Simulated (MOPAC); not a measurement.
**C9H7N (SMILES c1ccc2cnccc2c1) at MNDO**

Aim: the adiabatic ionisation energy of C9H7N at MNDO, from 2 runs. 

Program for the calculation: MOPAC 23.2.5.

2 further runs of the same task are left out: 1 that didn't finish, 1 set aside as unsound or not needed.

**What was measured.**

From CRC Handbook of Chemistry and Physics, for the gas at 298.15 K: heat of formation 48.9 kcal/mol.

The runs below are set against these values where they give the same quantity.

### Step 1. The system as given

C9H7N: 17 atoms, total charge 0, spin state singlet. As SMILES, `c1ccc2cnccc2c1`. All atoms were displaced at random from a relaxed shape. The run starts from this shape.

Some bond lengths: C1–C2 1.418 Å, C2–C3 1.375 Å, C3–C4 1.417 Å, C4–C5 1.401 Å, C5–N6 1.290 Å, N6–C7 1.328 Å, C7–C8 1.358 Å, C4–C9 1.440 Å, C8–C9 1.426 Å, C1–C10 1.369 Å, C9–C10 1.404 Å, C1–H11 1.083 Å, C2–H12 1.062 Å, C3–H13 1.098 Å, C5–H14 1.093 Å, C7–H15 1.085 Å. Some angles: C1–C2–C3 119.5°, C2–C1–C10 121.2°, C2–C3–C4 121.1°, C3–C4–C5 124.3°, C3–C4–C9 118.2°, C5–C4–C9 117.4°, C4–C5–N6 123.7°, C5–N6–C7 120.3°, N6–C7–C8 122.8°, C7–C8–C9 119.7°.

### Step 2. A geometry optimisation at MNDO

Input file calc.mop:

```
MNDO EF GRADIENTS CHARGE=0 GNORM=0.02 DISP CYCLES=300 MULLIK AUX(PRECISION=6) T=10M THREADS=1
C9H7N

C      1.188575 +1    -1.714158 +1     1.014874 +1
C      1.940307 +1    -1.350738 +1    -0.131702 +1
C      1.488266 +1    -0.338421 +1    -0.945678 +1
C      0.285913 +1     0.352746 +1    -0.655874 +1
C     -0.248846 +1     1.375743 +1    -1.449941 +1
N     -1.360347 +1     1.976059 +1    -1.189985 +1
C     -2.072114 +1     1.633670 +1    -0.122760 +1
C     -1.682365 +1     0.661005 +1     0.740727 +1
C     -0.471462 +1    -0.052239 +1     0.500406 +1
C      0.013025 +1    -1.083377 +1     1.320483 +1
H      1.552635 +1    -2.515770 +1     1.645594 +1
H      2.853906 +1    -1.845277 +1    -0.351300 +1
H      2.067513 +1    -0.033212 +1    -1.827208 +1
H      0.298384 +1     1.692262 +1    -2.341341 +1
H     -2.992755 +1     2.188160 +1     0.029638 +1
H     -2.288117 +1     0.385485 +1     1.604584 +1
H     -0.547868 +1    -1.378949 +1     2.179681 +1
```

The run is started by

```console
mopac calc.mop
```

calc.out:

```text
MOPAC v23.2.5
MNDO CALCULATION RESULTS
[...]
 *  GNORM      - EXIT WHEN GRADIENT NORM DROPS BELOW 0.020
[...]
           Empirical Formula: C9 H7 N  =    17 atoms
      MOLECULAR POINT GROUP   :   Cs
[...]
 CYCLE:     1 TIME:   0.008 TIME LEFT: 10.00M  GRAD.:   157.130 HEAT:  53.34754
[...]
 CYCLE:    49 TIME:   0.008 TIME LEFT:  9.99M  GRAD.:     0.024 HEAT:  45.15397
[...]
     SCF FIELD WAS ACHIEVED
[...]
                              SUM =         45.15397 KCAL/MOL = FINAL HEAT OF FORMATION
          TOTAL ENERGY            =      -1455.86759 EV
          ELECTRONIC ENERGY       =      -6871.89439 EV
          CORE-CORE REPULSION     =       5416.02680 EV
          COSMO AREA              =        163.38 SQUARE ANGSTROMS
          COSMO VOLUME            =        161.88 CUBIC ANGSTROMS
          GRADIENT NORM           =          0.02398          =       0.00581 PER ATOM
          IONIZATION POTENTIAL    =          8.881948 EV
          HOMO LUMO ENERGIES (EV) =         -8.882 -0.599
          NO. OF FILLED LEVELS    =         24
          MOLECULAR WEIGHT        =        129.1610         POINT GROUP:  Cs
[...]
                             CARTESIAN COORDINATES
   1    C        1.212487061    -1.743802072     1.030459479
   2    C        1.964782143    -1.360753865    -0.123509974
   3    C        1.510131955    -0.348363875    -0.948212672
   4    C        0.278758775     0.332693820    -0.659168193
   5    C       -0.247504736     1.396913897    -1.481265710
   6    N       -1.384436103     2.032418631    -1.222735266
   7    C       -2.107767668     1.661451364    -0.110790359
   8    C       -1.701576407     0.654158329     0.750581925
   9    C       -0.476643838    -0.050249121     0.496689811
  10    C        0.023267621    -1.107685738     1.334344689
  11    H        1.591847285    -2.545672538     1.665388683
  12    H        2.899133127    -1.879160000    -0.341362799
  13    H        2.086561302    -0.059203228    -1.828485929
[...]
              NET ATOMIC CHARGES AND DIPOLE CONTRIBUTIONS
  ATOM NO.   TYPE          CHARGE      No. of ELECS.   s-Pop       p-Pop
    1          C          -0.036751        4.0368     1.21097     2.82578
    2          C          -0.066319        4.0663     1.21026     2.85606
    3          C          -0.019735        4.0197     1.20831     2.81143
    4          C          -0.108471        4.1085     1.19629     2.91218
    5          C           0.089262        3.9107     1.22941     2.68133
    6          N          -0.230653        5.2307     1.71401     3.51664
    7          C           0.039685        3.9603     1.22513     2.73519
    8          C          -0.102335        4.1023     1.21174     2.89059
    9          C           0.001591        3.9984     1.19095     2.80746
   10          C          -0.053466        4.0535     1.20924     2.84423
   11          H           0.062749        0.9373     0.93725
   12          H           0.063793        0.9362     0.93621
[...]
 DIPOLE           X         Y         Z       TOTAL
 POINT-CHG.     0.659    -0.862     0.451     1.175
 HYBRID         0.364    -0.773     0.613     1.052
 SUM            1.023    -1.634     1.064     2.202
[...]
 * JOB ENDED NORMALLY *
[...]
```

Run time: 0.49 s. Hardware: 1 thread of AMD EPYC 7R43 (Zen 3), shared host.

Steps, from the record of the run:

| step | energy from the first frame kept (eV) | largest force (eV/Å) |
| --- | --- | --- |
| 0 | 0.0000 | 3.8016 |
| 2 | -0.2424 | 1.8226 |
| 4 | -0.3369 | 0.3411 |
| 6 | -0.3456 | 0.4214 |
| 8 | -0.3519 | 0.2185 |
| 10 | -0.3535 | 0.2325 |
| 12 | -0.3546 | 0.0741 |
| 14 | -0.3545 | 0.1639 |
| 16 | -0.3549 | 0.0982 |
| 18 | -0.3548 | 0.1342 |
| 20 | -0.3551 | 0.0910 |
| 22 | -0.3552 | 0.0578 |
| 24 | -0.3552 | 0.0394 |
| 26 | -0.3552 | 0.0170 |
| 28 | -0.3553 | 0.0093 |
| 30 | -0.3553 | 0.0110 |
| 32 | -0.3553 | 0.0058 |
| 34 | -0.3553 | 0.0067 |
| 36 | -0.3553 | 0.0031 |
| 38 | -0.3553 | 0.0013 |
| 40 | -0.3553 | 0.0008 |
| 42 | -0.3553 | 0.0006 |
| 44 | -0.3553 | 0.0005 |
| 46 | -0.3553 | 0.0005 |
| 48 | -0.3553 | 0.0004 |

After the run. Some bond lengths: C1–C2 1.430 Å, C2–C3 1.383 Å, C3–C4 1.437 Å, C4–C5 1.444 Å, C5–N6 1.328 Å, N6–C7 1.377 Å, C7–C8 1.386 Å, C4–C9 1.433 Å, C8–C9 1.436 Å, C1–C10 1.382 Å, C9–C10 1.439 Å, C1–H11 1.091 Å, C2–H12 1.091 Å, C3–H13 1.091 Å, C5–H14 1.097 Å, C7–H15 1.095 Å. Some angles: C1–C2–C3 120.3°, C2–C1–C10 120.4°, C2–C3–C4 120.6°, C3–C4–C5 123.2°, C3–C4–C9 119.2°, C5–C4–C9 117.6°, C4–C5–N6 123.6°, C5–N6–C7 118.5°, N6–C7–C8 122.9°, C7–C8–C9 119.8°.

### Step 3. The doublet cation: a geometry optimisation at MNDO

Input file run.mop:

```
GNORM=0.05 CYCLES=300 DISP CHARGE=1 MNDO AUX(PRECISION=6) THREADS=1


C      1.212487 1    -1.743802 1     1.030459 1
C      1.964782 1    -1.360754 1    -0.123510 1
C      1.510132 1    -0.348364 1    -0.948213 1
C      0.278759 1     0.332694 1    -0.659168 1
C     -0.247505 1     1.396914 1    -1.481266 1
N     -1.384436 1     2.032419 1    -1.222735 1
C     -2.107768 1     1.661451 1    -0.110790 1
C     -1.701576 1     0.654158 1     0.750582 1
C     -0.476644 1    -0.050249 1     0.496690 1
C      0.023268 1    -1.107686 1     1.334345 1
H      1.591847 1    -2.545673 1     1.665389 1
H      2.899133 1    -1.879160 1    -0.341363 1
H      2.086561 1    -0.059203 1    -1.828486 1
H      0.295652 1     1.723573 1    -2.376237 1
H     -3.034024 1     2.223410 1     0.044835 1
H     -2.308716 1     0.396028 1     1.618004 1
H     -0.547481 1    -1.404227 1     2.215407 1
```

The run is started by

```console
mopac run.mop
```

run.out (excerpt; [...] marks lines left out):

```text
MOPAC v23.2.5
MNDO CALCULATION RESULTS
[...]
 *  GNORM      - EXIT WHEN GRADIENT NORM DROPS BELOW 0.050
[...]
           Empirical Formula: C9 H7 N  =    17 atoms
      MOLECULAR POINT GROUP   :   Cs
[...]
 CYCLE:     1 TIME:   0.035 TIME LEFT:  2.00D  GRAD.:   159.731 HEAT:  239.1626
[...]
 CYCLE:    34 TIME:   0.008 TIME LEFT:  2.00D  GRAD.:     0.044 HEAT:  233.9908
[...]
     SCF FIELD WAS ACHIEVED
[...]
                              SUM =        233.99076 KCAL/MOL = FINAL HEAT OF FORMATION
          TOTAL ENERGY            =      -1447.67885 EV
          ELECTRONIC ENERGY       =      -6841.57604 EV
          CORE-CORE REPULSION     =       5393.89718 EV
          COSMO AREA              =        163.98 SQUARE ANGSTROMS
          COSMO VOLUME            =        162.76 CUBIC ANGSTROMS
          GRADIENT NORM           =          0.04379          =       0.01062 PER ATOM
          IONIZATION POTENTIAL    =         14.113971 EV
          ALPHA SOMO LUMO (EV)    =        -14.114 -6.327
          BETA  SOMO LUMO (EV)    =        -14.697 -7.582
          NO. OF ALPHA ELECTRONS  =         24
          NO. OF BETA  ELECTRONS  =         23
          MOLECULAR WEIGHT        =        129.1610         POINT GROUP:  Cs
[...]
                             CARTESIAN COORDINATES
[...]
              NET ATOMIC CHARGES AND DIPOLE CONTRIBUTIONS
  ATOM NO.   TYPE          CHARGE      No. of ELECS.   s-Pop       p-Pop
    1          C          -0.013055        4.0131     1.22100     2.79206
    2          C           0.000949        3.9991     1.22770     2.77135
    3          C           0.141304        3.8587     1.22729     2.63141
    4          C          -0.191864        4.1919     1.19867     2.99320
    5          C           0.271127        3.7289     1.25096     2.47792
    6          N          -0.244407        5.2444     1.71743     3.52698
    7          C           0.218006        3.7820     1.25446     2.52754
    8          C          -0.005150        4.0052     1.23435     2.77080
    9          C          -0.039254        4.0393     1.19266     2.84659
   10          C           0.046780        3.9532     1.22738     2.72584
   11          H           0.112108        0.8879     0.88789
   12          H           0.113154        0.8868     0.88685
[...]
                    (S**2)  =    1.000083
[...]
 * JOB ENDED NORMALLY *
[...]
```

It took 0.38 s on 1 thread of AMD EPYC 7R43 (Zen 3), shared host.

The path in brief:

| step | energy from the first frame kept (eV) | largest force (eV/Å) |
| --- | --- | --- |
| 0 | 0.0000 | 3.1887 |
| 2 | -0.1857 | 1.1633 |
| 4 | -0.2210 | 0.2196 |
| 6 | -0.2227 | 0.1421 |
| 8 | -0.2237 | 0.0892 |
| 10 | -0.2237 | 0.1580 |
| 12 | -0.2239 | 0.1180 |
| 14 | -0.2237 | 0.1475 |
| 16 | -0.2241 | 0.0749 |
| 18 | -0.2241 | 0.0734 |
| 20 | -0.2238 | 0.1573 |
| 22 | -0.2240 | 0.0880 |
| 24 | -0.2242 | 0.0255 |
| 26 | -0.2243 | 0.0074 |
| 28 | -0.2243 | 0.0044 |
| 30 | -0.2243 | 0.0037 |
| 32 | -0.2243 | 0.0014 |
| 33 | -0.2243 | 0.0007 |

After the run. Some bond lengths: C1–C2 1.406 Å, C2–C3 1.429 Å, C3–C4 1.410 Å, C4–C5 1.446 Å, C5–N6 1.352 Å, N6–C7 1.346 Å, C7–C8 1.445 Å, C4–C9 1.463 Å, C8–C9 1.409 Å, C1–C10 1.415 Å, C9–C10 1.443 Å, C1–H11 1.092 Å, C2–H12 1.092 Å, C3–H13 1.094 Å, C5–H14 1.099 Å, C7–H15 1.098 Å. Some angles: C1–C2–C3 120.4°, C2–C1–C10 120.4°, C2–C3–C4 120.7°, C3–C4–C5 122.9°, C3–C4–C9 119.5°, C5–C4–C9 117.6°, C4–C5–N6 122.9°, C5–N6–C7 119.7°, N6–C7–C8 122.5°, C7–C8–C9 119.4°.

### Step 4. Outcome

At MNDO:

| quantity | value |
| --- | --- |
| run 1, MNDO: total energy at the end | -53.50215 Eh |
| run 1, MNDO: dipole moment | 2.20 D |
| run 1, MNDO: HOMO energy | -8.88 eV |
| run 1, MNDO: LUMO energy | -0.60 eV |
| run 1, MNDO: HOMO–LUMO gap | 8.28 eV |
| run 1, MNDO: heat of formation | 45.2 kcal/mol |
| doublet cation: total energy at the end | -53.20122 Eh |
| doublet cation: HOMO energy (over α and β) | -14.11 eV |
| doublet cation: LUMO energy (over α and β) | -7.58 eV |
| doublet cation: heat of formation | 234.0 kcal/mol |
| doublet cation: ⟨S²⟩ | 1.000 |
| adiabatic ionisation energy (to the doublet cation, no zero-point term) | 8.189 eV |

In words: The adiabatic ionisation energy (to the doublet cation, no zero-point term) is 8.19 eV (189 kcal/mol). The optimisation (run 1, MNDO) took 48 steps and changed the energy by -0.355 eV. The measured heat of formation at 298 K is 48.9 kcal/mol (CRC Handbook of Chemistry and Physics); the method is off by -3.7 kcal/mol. ⟨S²⟩ (doublet cation) is 1.00 where a pure doublet has 0.75: the reference is spin-contaminated. The optimisation (doublet cation) took 33 steps and changed the energy by -0.224 eV.
